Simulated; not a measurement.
# Ti: single points about a listed cell

Aim: see how energy, forces, stress and gap of Ti answer to random distortions, further strains and shifts, swapped elements, distortions that keep the symmetry. Nothing is relaxed unless a step says so.

Program: an electronic-structure code. Level of theory: DFT PBE, scalar-relativistic, plane waves, PAW. These are calculated values, not measurements.

1 further run of the same task is left out (set aside as unsound or not needed).

### Step 1. The system as given

The structure is hexagonal, space group P6_3/mmc (No. 194). Conventional cell: a = 2.950 Å, b = 2.950 Å, c = 4.686 Å, α = 90.00°, β = 90.00°, γ = 120.00°. Ti (site symmetry -6m2) has 12 Ti at 2.90 to 2.95 Å as nearest neighbours.

Coordinates:

```cif
data_structure
_symmetry_space_group_name_H-M 'P6_3/mmc'
_symmetry_Int_Tables_number 194
_cell_length_a 2.9500
_cell_length_b 2.9500
_cell_length_c 4.6860
_cell_angle_alpha 90.000
_cell_angle_beta 90.000
_cell_angle_gamma 120.000
_cell_volume 35.32
loop_
_atom_site_label
_atom_site_type_symbol
_atom_site_symmetry_multiplicity
_atom_site_Wyckoff_symbol
_atom_site_fract_x
_atom_site_fract_y
_atom_site_fract_z
_atom_site_occupancy
Ti1 Ti 2 c 0.33333 0.66667 0.25000 1
```

The structure comes from the Crystallography Open Database.

### Step 2. A distortion of lower symmetry

What differs from the listed cell: strain xx, yy, zz, yz, xz, xy = +2.7, +9.6, -0.8, -2.1, -3.7, -6.0 %; atoms moved by 0.25 Å root mean square, at most 0.25 Å.

Contents of input.yaml:

```yaml
crystal:
  lattice:
    - [3.0293823028, -0.1769998716, -0.1085009213]
    - [-1.6679775367, 2.8890166474, -1.29197e-05]
    - [-0.17235108, -0.09953064, 4.64799654]
  atoms:
    - { symbol: Ti, position: [0.2917405005, 0.6458702503, 0.2982914052] }
    - { symbol: Ti, position: [0.7082594995, 0.3541297497, 0.7017085948] }
basis:
  ecutwfc: 420
kpoints:
  mp_grid: { grid: [14, 14, 8] }
hamiltonian:
  xc: pbe
scf:
  occupations: { method: gaussian, width: 0.1 }
output:
  forces: true
  stress: true
  eigenvalues: true
```

Started as:

```sh
$ dft run input.yaml --threads 1 --pin off --max-ram 1331MiB --backend cpu --events-out ev --progress --plain --runs-dir out
```

The program printed, cut to the lines that bear on the results:

```text
Warning: 2 symmetry operations that the atoms keep within the bar at which the run's group was sought (crystal.symmetry.tolerance 1.0e-5, or twice it) were not taken beside the 2 unitary ones that the detection took (of a slab, those that keep its plane). If the more symmetric cell is [...]
Warning: RAYON_NUM_THREADS=1 ignored (pool sized by the plan → 1); use --threads N
[...]
Pseudopotentials: kind: paw
Pseudopotential: Ti, paw, valence charge 12, recommended cutoff 420 eV (normal), Ti.paw
Functional definition: PBE
[...]
Crystal: 2 atoms, lattice volume = 39.235 Å³
Basis set: ecut = 420 eV, 761 PW (Γ), exchange–correlation on 48×48×64 points (8 copies of the dense FFT grid, shifted against one another)
Bands: 16, of which v1, the nominal top of the filled ones, is band 12 counted from 1 (11 counted from 0)
Symmetry: 2 space group operations
Space group: P-1 (ITA 2), of the structure as read, at distance tolerance 3.4e-5 Å
k-points: 788 of 1568
[...]
SCF iter   1: F=—  HF=-4998.620286 eV  |F-HF|=—  |Δ(HF+E_count)|=         —  Δρ=8.27e-3  dr2=1.29e-2  ethr=1.77e-3  ⟨swp⟩=3.7  Hψ=53153  notcnv=0
[...]
SCF iter   7: F=-4998.618417 eV  HF=-4998.618417 eV  |F-HF|=1.75e-10  |Δ(HF+E_count)|=   1.28e-8  Δρ=1.34e-6  dr2=3.71e-10  ethr=9.21e-11  ⟨swp⟩=2.0  Hψ=38156  notcnv=0
[...]
SCF converged after 7 iterations
Free energy (F): -4998.618417 eV
[...]
E sigma→0 (E₀):  -4998.611347 eV
Entropy (-TS):   -0.014140 eV (-7.070 meV/atom)
Fermi energy:    11.463171 eV
[...]
--- Forces (eV/Å), atoms counted from 1 ---
  atom   1  Ti     0.53578863     0.30930188    -2.16188216
  atom   2  Ti    -0.53578863    -0.30930188     2.16188216
[...]
--- Stress (GPa, compression-positive) ---
       -6.862363       2.201357      -1.684562
        2.201357      -9.403890      -0.972170
       -1.684563      -0.972171       5.715867
  P = ⅓ Tr σ = -3.5168 GPa (-35.168 kbar)
--- Band table (eV; the first three rows and the last of 788) ---
  k-point 0: bands = ["-45.3765", "-45.1386", "-21.9898", "-21.4758", "-21.4380", "-21.2782", "-21.2767", "-21.1406", "5.7984", "9.1109", "11.3044", "11.6114", "11.8376", "12.1083", "12.5670", "13.4622"]
[...]
```

Run time: 43 s. Hardware: 1 thread of an x86-64 CPU, shared host; peak memory 0.69 GiB.

### Step 3. A random distortion, cell strained

The change: strain xx, yy, zz, yz, xz, xy = +4.6, +2.1, +7.9, -1.0, -0.6, -1.3 %; atoms moved by 0.15 Å root mean square, at most 0.15 Å.

Contents of input.yaml:

```yaml
crystal:
  lattice:
    - [3.0865237614, -0.0385269721, -0.0184079866]
    - [-1.5766272172, 2.6277634523, -0.0155773056]
    - [-0.02924064, -0.0454542, 5.05460076]
  atoms:
    - { symbol: Ti, position: [0.3142367483, 0.6674769148, 0.2795603927] }
    - { symbol: Ti, position: [0.6857632517, 0.3325230852, 0.7204396073] }
basis:
  ecutwfc: 420
kpoints:
  mp_grid: { grid: [14, 14, 8] }
hamiltonian:
  xc: pbe
scf:
  occupations: { method: gaussian, width: 0.1 }
output:
  forces: true
  stress: true
  eigenvalues: true
```

Started as:

```sh
$ dft run input.yaml --threads 1 --pin off --max-ram 1331MiB --backend cpu --events-out ev --progress --plain --runs-dir out
```

The program printed, cut to the lines that bear on the results:

```text
Warning: RAYON_NUM_THREADS=1 ignored (pool sized by the plan → 1); use --threads N
[...]
[... 3 set-up lines as earlier in the session ...]
[...]
Crystal: 2 atoms, lattice volume = 40.684 Å³
Basis set: ecut = 420 eV, 779 PW (Γ), exchange–correlation on 48×48×72 points (8 copies of the dense FFT grid, shifted against one another)
Bands: 16, of which v1, the nominal top of the filled ones, is band 12 counted from 1 (11 counted from 0)
[... 2 set-up lines as earlier in the session ...]
k-points: 788 of 1568
[...]
SCF iter   1: F=—  HF=-4998.981416 eV  |F-HF|=—  |Δ(HF+E_count)|=         —  Δρ=6.45e-3  dr2=1.32e-2  ethr=1.77e-3  ⟨swp⟩=3.7  Hψ=51498  notcnv=0
[...]
the search or the solves at the SCF's close seem to have found levels that the self-consistency loop had missed (the run counts 1). By its estimate they hold under 1e-12 electrons; where the run keeps them, the occupations were computed again with them
[...]
SCF converged after 6 iterations
Free energy (F): -4998.978446 eV
[...]
E sigma→0 (E₀):  -4998.971561 eV
Entropy (-TS):   -0.013771 eV (-6.886 meV/atom)
Fermi energy:    11.105710 eV
[...]
--- Forces (eV/Å), atoms counted from 1 ---
  atom   1  Ti     0.16107861    -0.09607590    -0.50032027
  atom   2  Ti    -0.16107861     0.09607590     0.50032027
[...]
--- Stress (GPa, compression-positive) ---
      -11.233126       2.103035      -0.491159
        2.103035      -8.698008       0.932998
       -0.491156       0.932997     -12.130320
  P = ⅓ Tr σ = -10.6872 GPa (-106.872 kbar)
--- Band table (eV; the first three rows and the last of 788) ---
  k-point 0: bands = ["-46.0197", "-45.9282", "-22.5040", "-22.0562", "-22.0421", "-22.0372", "-21.9960", "-21.9447", "5.2893", "8.5872", "10.9157", "11.5333", "11.7241", "11.8577", "12.0373", "12.1335"]
[...]
```

It took 54 s on 1 thread of an x86-64 CPU, shared host; peak memory 0.69 GiB.

### Step 4. A distortion of lower symmetry

The change: strain xx, yy, zz, yz, xz, xy = -3.1, -1.2, -2.0, +0.7, -0.3, +0.3 %; atoms moved by 0.25 Å root mean square, at most 0.25 Å.

Contents of input.yaml:

```yaml
crystal:
  lattice:
    - [2.8577514273, 0.0097349929, -0.008318994]
    - [-1.4204449625, 2.5188906464, 0.0216085972]
    - [-0.01321452, 0.03200538, 4.59035874]
  atoms:
    - { symbol: Ti, position: [0.2522910078, 0.6634295886, 0.2685253948] }
    - { symbol: Ti, position: [0.7477089922, 0.3365704114, 0.7314746052] }
basis:
  ecutwfc: 420
kpoints:
  mp_grid: { grid: [14, 14, 8] }
hamiltonian:
  xc: pbe
scf:
  occupations: { method: gaussian, width: 0.1 }
output:
  forces: true
  stress: true
  eigenvalues: true
```

Started as:

```sh
$ dft run input.yaml --threads 1 --pin off --max-ram 1331MiB --backend cpu --events-out ev --progress --plain --runs-dir out
```

The program printed, cut to the lines that bear on the results:

```text
Warning: RAYON_NUM_THREADS=1 ignored (pool sized by the plan → 1); use --threads N
[...]
[... 3 set-up lines as earlier in the session ...]
[...]
Crystal: 2 atoms, lattice volume = 33.105 Å³
Basis set: ecut = 420 eV, 637 PW (Γ), exchange–correlation on 40×40×64 points (8 copies of the dense FFT grid, shifted against one another)
Bands: 16, of which v1, the nominal top of the filled ones, is band 12 counted from 1 (11 counted from 0)
[... 1 set-up line as earlier in the session ...]
Space group: P-1 (ITA 2), of the structure as read, at distance tolerance 3.2e-5 Å
k-points: 788 of 1568
[...]
SCF iter   1: F=—  HF=-4999.122103 eV  |F-HF|=—  |Δ(HF+E_count)|=         —  Δρ=3.78e-3  dr2=2.39e-3  ethr=1.77e-3  ⟨swp⟩=3.6  Hψ=51944  notcnv=0
[...]
SCF iter   6: F=-4999.122058 eV  HF=-4999.122058 eV  |F-HF|=4.89e-9  |Δ(HF+E_count)|=   9.03e-8  Δρ=5.41e-6  dr2=1.15e-8  ethr=4.17e-10  ⟨swp⟩=2.1  Hψ=42354  notcnv=0
[...]
SCF converged after 6 iterations
Free energy (F): -4999.122058 eV
[...]
E sigma→0 (E₀):  -4999.115729 eV
Entropy (-TS):   -0.012658 eV (-6.329 meV/atom)
Fermi energy:    14.012040 eV
[...]
--- Forces (eV/Å), atoms counted from 1 ---
  atom   1  Ti     0.42037138     0.12829660    -0.84615306
  atom   2  Ti    -0.42037138    -0.12829660     0.84615306
[...]
--- Stress (GPa, compression-positive) ---
        7.631085       4.366335      -1.770487
        4.366333       2.186032      -1.793549
       -1.770490      -1.793551       8.222525
  P = ⅓ Tr σ = 6.0132 GPa (60.132 kbar)
--- Band table (eV; the first three rows and the last of 788) ---
  k-point 0: bands = ["-42.5888", "-42.3628", "-19.3215", "-18.5503", "-18.4431", "-18.4153", "-18.3651", "-18.2475", "7.9090", "11.3860", "14.1902", "14.6932", "15.0727", "15.2920", "15.3136", "15.5973"]
[...]
```

Run time: 36 s. Hardware: 1 thread of an x86-64 CPU, shared host; peak memory 0.63 GiB.

Sizes of the forces (eV/Å): Ti1 0.95, Ti2 0.95.

### Step 5. A random distortion, cell strained

Against the listed cell: strain xx, yy, zz, yz, xz, xy = +5.6, +5.3, +0.9, +2.0, -1.0, -2.6 %; atoms moved by 0.06 Å root mean square, at most 0.06 Å.

Contents of input.yaml:

```yaml
crystal:
  lattice:
    - [3.1164662397, -0.0779389435, -0.0281429796]
    - [-1.6257302248, 2.7279447903, 0.0663932426]
    - [-0.04470444, 0.09596928, 4.73042328]
  atoms:
    - { symbol: Ti, position: [0.3260126859, 0.6795914936, 0.2562462655] }
    - { symbol: Ti, position: [0.6739873141, 0.3204085064, 0.7437537345] }
basis:
  ecutwfc: 420
kpoints:
  mp_grid: { grid: [14, 14, 8] }
hamiltonian:
  xc: pbe
scf:
  occupations: { method: gaussian, width: 0.1 }
output:
  forces: true
  stress: true
  eigenvalues: true
```

Started as:

```sh
$ dft run input.yaml --threads 1 --pin off --max-ram 1331MiB --backend cpu --events-out ev --progress --plain --runs-dir out
```

The program printed, cut to the lines that bear on the results:

```text
Warning: RAYON_NUM_THREADS=1 ignored (pool sized by the plan → 1); use --threads N
[...]
[... 3 set-up lines as earlier in the session ...]
[...]
Crystal: 2 atoms, lattice volume = 39.598 Å³
Basis set: ecut = 420 eV, 773 PW (Γ), exchange–correlation on 48×48×64 points (8 copies of the dense FFT grid, shifted against one another)
Bands: 16, of which v1, the nominal top of the filled ones, is band 12 counted from 1 (11 counted from 0)
[... 2 set-up lines as earlier in the session ...]
k-points: 788 of 1568
[...]
SCF iter   1: F=—  HF=-4999.097740 eV  |F-HF|=—  |Δ(HF+E_count)|=         —  Δρ=5.52e-3  dr2=7.29e-3  ethr=1.77e-3  ⟨swp⟩=3.6  Hψ=50629  notcnv=0
[...]
SCF iter   7: F=-4999.095958 eV  HF=-4999.095958 eV  |F-HF|=1.24e-10  |Δ(HF+E_count)|=   1.27e-8  Δρ=9.98e-7  dr2=3.51e-10  ethr=1.94e-10  ⟨swp⟩=2.0  Hψ=38169  notcnv=0
[...]
SCF converged after 7 iterations
Free energy (F): -4999.095958 eV
[...]
E sigma→0 (E₀):  -4999.089385 eV
Entropy (-TS):   -0.013146 eV (-6.573 meV/atom)
Fermi energy:    11.432148 eV
[...]
--- Forces (eV/Å), atoms counted from 1 ---
  atom   1  Ti     0.23712690    -0.08330957    -0.06882019
  atom   2  Ti    -0.23712690     0.08330957     0.06882019
[...]
--- Stress (GPa, compression-positive) ---
      -13.019172       2.780879       0.305250
        2.780879     -11.465694      -1.276376
        0.305250      -1.276376      -8.708124
  P = ⅓ Tr σ = -11.0643 GPa (-110.643 kbar)
--- Band table (eV; the first three rows and the last of 788) ---
  k-point 0: bands = ["-45.6146", "-45.5168", "-22.1162", "-21.6856", "-21.6718", "-21.6236", "-21.5973", "-21.5650", "5.5726", "9.0987", "11.8775", "12.1298", "12.2688", "12.3167", "12.4323", "12.6226"]
[...]
```

Wall time 47 s (1 thread of an x86-64 CPU, shared host); peak memory 0.69 GiB.

Sizes of the forces (eV/Å): Ti1 0.26, Ti2 0.26.

(Part 1 of 2 ends here.)
